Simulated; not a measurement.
# GeC+ (doublet): wave-function methods side by side at distance Ge1–C2 = 2.658 Å, cc-pVDZ, part 2 of 2

Gaussian basis; cc-pVDZ, core rule «outside noble gas», up to 15 orbitals frozen. The steps go on from the part before.

### Step 11. CASSCF and MRCISD+Q, 7 electrons in 8 orbitals

in.yaml

```yaml
crystal:
  periodic: [false, false, false]
  atoms:
    - {symbol: Ge, position_ang: [0.000000, 0.000000, 0.000000]}
    - {symbol: C, position_ang: [0.000000, 0.000000, 2.658000]}
basis:
  gaussian: {orbitals: cc-pVDZ}
total_charge: 1
magnetization: {spin_polarized: false, initial_magnetization: 1}
correlation: {method: fic_mrcisd_q, electrons: outside_noble_gas, active_space: {window: {electrons: 7, orbitals: 8}, shells: [{species: C, l: s, shell: 2}, {species: C, l: p, shell: 2}, {species: Ge, l: s, shell: 4}, {species: Ge, l: p, shell: 4}]}}
```

Command:

```console
dft run in.yaml --threads 1 --pin off --events-out ev --progress --plain --max-ram 2393MiB
```

The program printed, cut to the lines that bear on the results:

```text
Functional definition: HF
  name "HF"
  cite "Fock, Z. Phys. 61, 126 (1930) doi:10.1007/BF01340294"
  parent pbe
[...]
763 factors; integrals over basis functions are off by at most 1.5e-7 eV
[...]
mean field -57488.88672237 eV, -2112.6776196802 hartree, gradient 5.0e-6 eV, S^2 0.750000; 14 other end points of the search recorded, 0 dependent functions left out
reference -57488.88672237 eV, -2112.6776196802 hartree; 19, 18 occupied and 22, 23 virtual orbitals, 763 factors
state -57491.51213402 eV, -2112.7741017787 hartree
contracted CI cycle   1: correlation 0.00000000 eV, 0.0000000000 hartree, residual 1.08e1 eV
contracted CI cycle   2: correlation -2.22464902 eV, -0.0817543436 hartree, residual 2.10e0 eV
contracted CI cycle   3: correlation -2.29815146 eV, -0.0844555084 hartree, residual 4.25e-1 eV
contracted CI cycle   4: correlation -2.30135079 eV, -0.0845730815 hartree, residual 9.80e-2 eV
contracted CI cycle   5: correlation -2.30153159 eV, -0.0845797260 hartree, residual 2.64e-2 eV
contracted CI cycle   6: correlation -2.30154516 eV, -0.0845802247 hartree, residual 7.27e-3 eV
contracted CI cycle   7: correlation -2.30154624 eV, -0.0845802644 hartree, residual 2.04e-3 eV
contracted CI cycle   8: correlation -2.30154632 eV, -0.0845802673 hartree, residual 5.33e-4 eV
state -57491.51213402 eV, -2112.7741017787 hartree; corrected -57493.93257457 eV, -2112.8630513284 hartree
Total energy: -57493.93257457 eV, -2112.8630513284 hartree
Checks for a lower state left out: starts, orbital_swaps
```

It took 7 s on 1 thread of Intel Xeon at 2.60GHz, shared host.

From the report: 980 determinants; active occupations 1.95, 1.93, 1.81, 0.97, 0.18, 0.06, 0.06, 0.04.

### Step 12. CASSCF and NEVPT4(SD), 7 electrons in 8 orbitals

in.yaml

```yaml
crystal:
  periodic: [false, false, false]
  atoms:
    - {symbol: Ge, position_ang: [0.000000, 0.000000, 0.000000]}
    - {symbol: C, position_ang: [0.000000, 0.000000, 2.658000]}
basis:
  gaussian: {orbitals: cc-pVDZ}
total_charge: 1
magnetization: {spin_polarized: false, initial_magnetization: 1}
correlation: {method: fic_nevpt4_sd, electrons: outside_noble_gas, active_space: {window: {electrons: 7, orbitals: 8}, shells: [{species: C, l: s, shell: 2}, {species: C, l: p, shell: 2}, {species: Ge, l: s, shell: 4}, {species: Ge, l: p, shell: 4}]}}
```

Same command.

The program printed, cut to the lines that bear on the results:

```text
Functional definition: HF
  name "HF"
  cite "Fock, Z. Phys. 61, 126 (1930) doi:10.1007/BF01340294"
  parent pbe
[...]
763 factors; integrals over basis functions are off by at most 1.5e-7 eV
[...]
mean field -57488.88672237 eV, -2112.6776196802 hartree, gradient 5.0e-6 eV, S^2 0.750000; 14 other end points of the search recorded, 0 dependent functions left out
reference -57488.88672237 eV, -2112.6776196802 hartree; 19, 18 occupied and 22, 23 virtual orbitals, 763 factors
state -57491.51213402 eV, -2112.7741017787 hartree
state -57491.51213402 eV, -2112.7741017787 hartree; corrected -57493.87643080 eV, -2112.8609880827 hartree
Total energy: -57493.87643080 eV, -2112.8609880827 hartree
Checks for a lower state left out: starts, orbital_swaps
```

It took 7 s on 1 thread of Intel Xeon at 2.60GHz, shared host.

From the report: 980 determinants; active occupations 1.95, 1.93, 1.81, 0.97, 0.18, 0.06, 0.06, 0.04.

### Step 13. CASSCF and NEVPT2, 7 electrons in 8 orbitals

in.yaml

```yaml
crystal:
  periodic: [false, false, false]
  atoms:
    - {symbol: Ge, position_ang: [0.000000, 0.000000, 0.000000]}
    - {symbol: C, position_ang: [0.000000, 0.000000, 2.658000]}
basis:
  gaussian: {orbitals: cc-pVDZ}
total_charge: 1
magnetization: {spin_polarized: false, initial_magnetization: 1}
correlation: {method: sc_nevpt2, electrons: outside_noble_gas, active_space: {window: {electrons: 7, orbitals: 8}, shells: [{species: C, l: s, shell: 2}, {species: C, l: p, shell: 2}, {species: Ge, l: s, shell: 4}, {species: Ge, l: p, shell: 4}]}}
```

The command is unchanged.

The program printed, cut to the lines that bear on the results:

```text
Functional definition: HF
  name "HF"
  cite "Fock, Z. Phys. 61, 126 (1930) doi:10.1007/BF01340294"
  parent pbe
[...]
763 factors; integrals over basis functions are off by at most 1.5e-7 eV
[...]
mean field -57488.88672237 eV, -2112.6776196802 hartree, gradient 5.0e-6 eV, S^2 0.750000; 14 other end points of the search recorded, 0 dependent functions left out
reference -57488.88672237 eV, -2112.6776196802 hartree; 19, 18 occupied and 22, 23 virtual orbitals, 763 factors
state -57491.51213402 eV, -2112.7741017787 hartree
state -57491.51213402 eV, -2112.7741017787 hartree; corrected -57493.34995190 eV, -2112.8416403401 hartree
Total energy: -57493.34995190 eV, -2112.8416403401 hartree
Checks for a lower state left out: starts, orbital_swaps
```

Wall time 6 s (1 thread of Intel Xeon at 2.60GHz, shared host).

From the report: 980 determinants; active occupations 1.95, 1.93, 1.81, 0.97, 0.18, 0.06, 0.06, 0.04.

### Step 14. Full CI

in.yaml

```yaml
crystal:
  periodic: [false, false, false]
  atoms:
    - {symbol: Ge, position_ang: [0.000000, 0.000000, 0.000000]}
    - {symbol: C, position_ang: [0.000000, 0.000000, 2.658000]}
basis:
  gaussian: {orbitals: cc-pVDZ}
total_charge: 1
magnetization: {spin_polarized: false, initial_magnetization: 1}
correlation: {method: fci, electrons: outside_noble_gas}
```

Same command.

The program printed, cut to the lines that bear on the results:

```text
Functional definition: HF
  name "HF"
  cite "Fock, Z. Phys. 61, 126 (1930) doi:10.1007/BF01340294"
  parent pbe
[...]
763 factors; integrals over basis functions are off by at most 1.5e-7 eV
[...]
mean field -57488.88672237 eV, -2112.6776196802 hartree, gradient 5.0e-6 eV, S^2 0.750000; 14 other end points of the search recorded, 0 dependent functions left out
[...]
determinant -57488.88672237 eV, -2112.6776196802 hartree, with singles and doubles -57493.63788680 eV, -2112.8522217524 hartree
determinant -57488.36536986 eV, -2112.6584603287 hartree, with singles and doubles -57493.03685553 eV, -2112.8301342605 hartree
determinant -57487.23581184 eV, -2112.6169498372 hartree, with singles and doubles -57492.53534772 eV, -2112.8117041885 hartree
determinant -57486.52724323 eV, -2112.5909104209 hartree, with singles and doubles -57492.47753431 eV, -2112.8095795851 hartree
unrestricted determinant -57490.13109525 eV, -2112.7233495399 hartree, S^2 1.7793
15 core orbitals not correlated: weight in the atoms' cores, before any rotation towards them, 1.000 or more for the frozen orbitals, at most 0.000 for the correlated occupied ones
reference -57488.88672237 eV, -2112.6776196802 hartree; 4, 3 occupied and 22, 23 virtual orbitals, 763 factors
state -57493.93849486 eV, -2112.8632688947 hartree
Total energy: -57493.93849486 eV, -2112.8632688947 hartree
```

Run time: 3.7 min. Hardware: 1 thread of Intel Xeon at 2.60GHz, shared host; peak memory 0.97 GiB.

From the report: 9,717,824 determinants, symmetry B1.

### Step 15. Full CI in the symmetry of the determinant

in.yaml, as its differences from that of step 14:

```diff
@@ -6,3 +6,3 @@
 basis:
-  gaussian: {orbitals: cc-pVDZ}
+  gaussian: {orbitals: cc-pVDZ, occupation: {up: {"A1": 11, "A2": 1, "B1": 3, "B2": 4}, down: {"A1": 11, "A2": 1, "B1": 3, "B2": 3}}}
 total_charge: 1
```

Launched as before.

The program printed, cut to the lines that bear on the results:

```text
Functional definition: HF
  name "HF"
  cite "Fock, Z. Phys. 61, 126 (1930) doi:10.1007/BF01340294"
  parent pbe
[...]
763 factors; integrals over basis functions are off by at most 1.5e-7 eV
[...]
mean field -57488.88672237 eV, -2112.6776196802 hartree, gradient 3.8e-7 eV, S^2 0.750000; 0 other end points of the search recorded, 0 dependent functions left out
[...]
unrestricted determinant -57490.13109525 eV, -2112.7233495399 hartree, S^2 1.7793
15 core orbitals not correlated: weight in the atoms' cores, before any rotation towards them, 1.000 or more for the frozen orbitals, at most 0.000 for the correlated occupied ones
reference -57488.88672237 eV, -2112.6776196802 hartree; 4, 3 occupied and 22, 23 virtual orbitals, 763 factors
state -57493.93849486 eV, -2112.8632688947 hartree
Total energy: -57493.93849486 eV, -2112.8632688947 hartree
```

Run time: 55 s. Hardware: 1 thread of Intel Xeon at 2.60GHz, shared host; peak memory 0.96 GiB.

From the report: 9,717,824 determinants, symmetry B2.

### Step 16. Natural occupations

Natural occupations of the FCI state about the gap (report; correlated orbitals 1 to 10): 1.933, 1.912, 1.750, 0.956, 0.196, 0.072, 0.069, 0.041, 0.010, 0.010. The count of effectively unpaired electrons, Σ n²(2 − n)², is 1.40; a single determinant of this spin has 1.

### Step 17. The ladder

The yardstick is full CI for this spin, exact in this basis with these frozen cores. Rows without a time are mean-field rows or come out of runs for another level: lower rungs of the coupled-cluster runs, CASSCF and MRCISD of the multireference runs, or the Hartree-Fock search. The times of RCCSD(T), UCCSD(T) include forces.

Differences are taken before rounding.

```csv
method,energy from the lowest ROHF (meV),from FCI (meV),time
ROHF,0.0,+5051.8,
RMP2,-3423.1,+1628.7,
UMP2,-3370.2,+1681.6,
CISD,-4377.5,+674.3,3.1 s
RCCSD,-4753.1,+298.7,
UCCSD,-4746.6,+305.2,
RCCSD(T),-4957.7,+94.1,14 s
UCCSD(T),-4955.9,+95.8,29 s
BCCD(T),-4945.9,+105.9,14 s
RCCSDT,-5030.2,+21.6,
UCCSDT,-5029.5,+22.3,
RCCSDT(Q),-5049.9,+1.9,21 s
UCCSDT(Q),-5053.2,-1.4,36 s
CASSCF pair,-1162.3,+3889.5,
NEVPT2 pair,-3888.3,+1163.5,7 s
CASSCF valence,-2625.4,+2426.4,
NEVPT2 valence,-4463.2,+588.5,6 s
NEVPT4(SD) valence,-4989.7,+62.1,7 s
MRCISD valence,-4927.0,+124.8,
MRCISD+Q valence,-5045.9,+5.9,7 s
FCI,-5051.8,0,3.7 min
```

Among the levels timed on like hardware and quicker than the yardstick, those that no quicker one beats, quickest first: CISD (3.1 s, +674.3 meV); NEVPT2 valence (6 s, +588.5 meV); MRCISD+Q valence (7 s, +5.9 meV); RCCSDT(Q) (21 s, +1.9 meV); UCCSDT(Q) (36 s, -1.4 meV).

Not comparable, so not listed: CASSCF and MRCISD+Q, 3 electrons in 3 orbitals (they don't share determinant, frozen orbitals or solution with the rows shown, or repeat one).

Left out of the table: UHF (another determinant or state than the rows shown).

### Step 18. What came out

This closing draws on all 2 parts.

| quantity | value |
| --- | --- |
| FCI from the ROHF energy | -5.0518 eV |
| RMP2 from FCI | +1628.7 meV |
| UMP2 from FCI | +1681.6 meV |
| RCCSD from FCI | +298.7 meV |
| RCCSD(T) from FCI | +94.1 meV |
| UCCSD(T) from FCI | +95.8 meV |
| RCCSDT(Q) from FCI | +1.9 meV |
| UCCSDT(Q) from FCI | -1.4 meV |
| NEVPT2 pair from FCI | +1163.5 meV |
| NEVPT2 valence from FCI | +588.5 meV |
| NEVPT4(SD) valence from FCI | +62.1 meV |
| levels within 1 kcal/mol (43 meV) | RCCSDT, UCCSDT, RCCSDT(Q), UCCSDT(Q), MRCISD+Q valence |
| T1 diagnostic | 0.056 |
| effectively unpaired electrons | 1.40 |

RCCSD(T) misses by +94.1 meV, 1.9 % of the correlation energy. The occupations show static correlation (1.40 effectively unpaired electrons where one determinant has 1). Of the multireference levels listed MRCISD+Q valence comes nearest in total energy (+5.9 meV), which doesn't show that its space is the better one. These misses are within one basis, not against nature; the frozen cores of restricted and unrestricted runs differ, which can shift their rows.

Levels on UHF freeze UHF's core orbitals, full CI those of ROHF, so the U rows can settle a little off it for that reason alone.

With open shells the CI space here admits some higher excitations, so it is larger than plain CISD.

UCCSDT(Q) reaches 1.4 meV from the reference in 36 s, where FCI took 3.7 min; the quickest level in the cost chart, CISD, takes 3.1 s and misses by 674.3 meV.
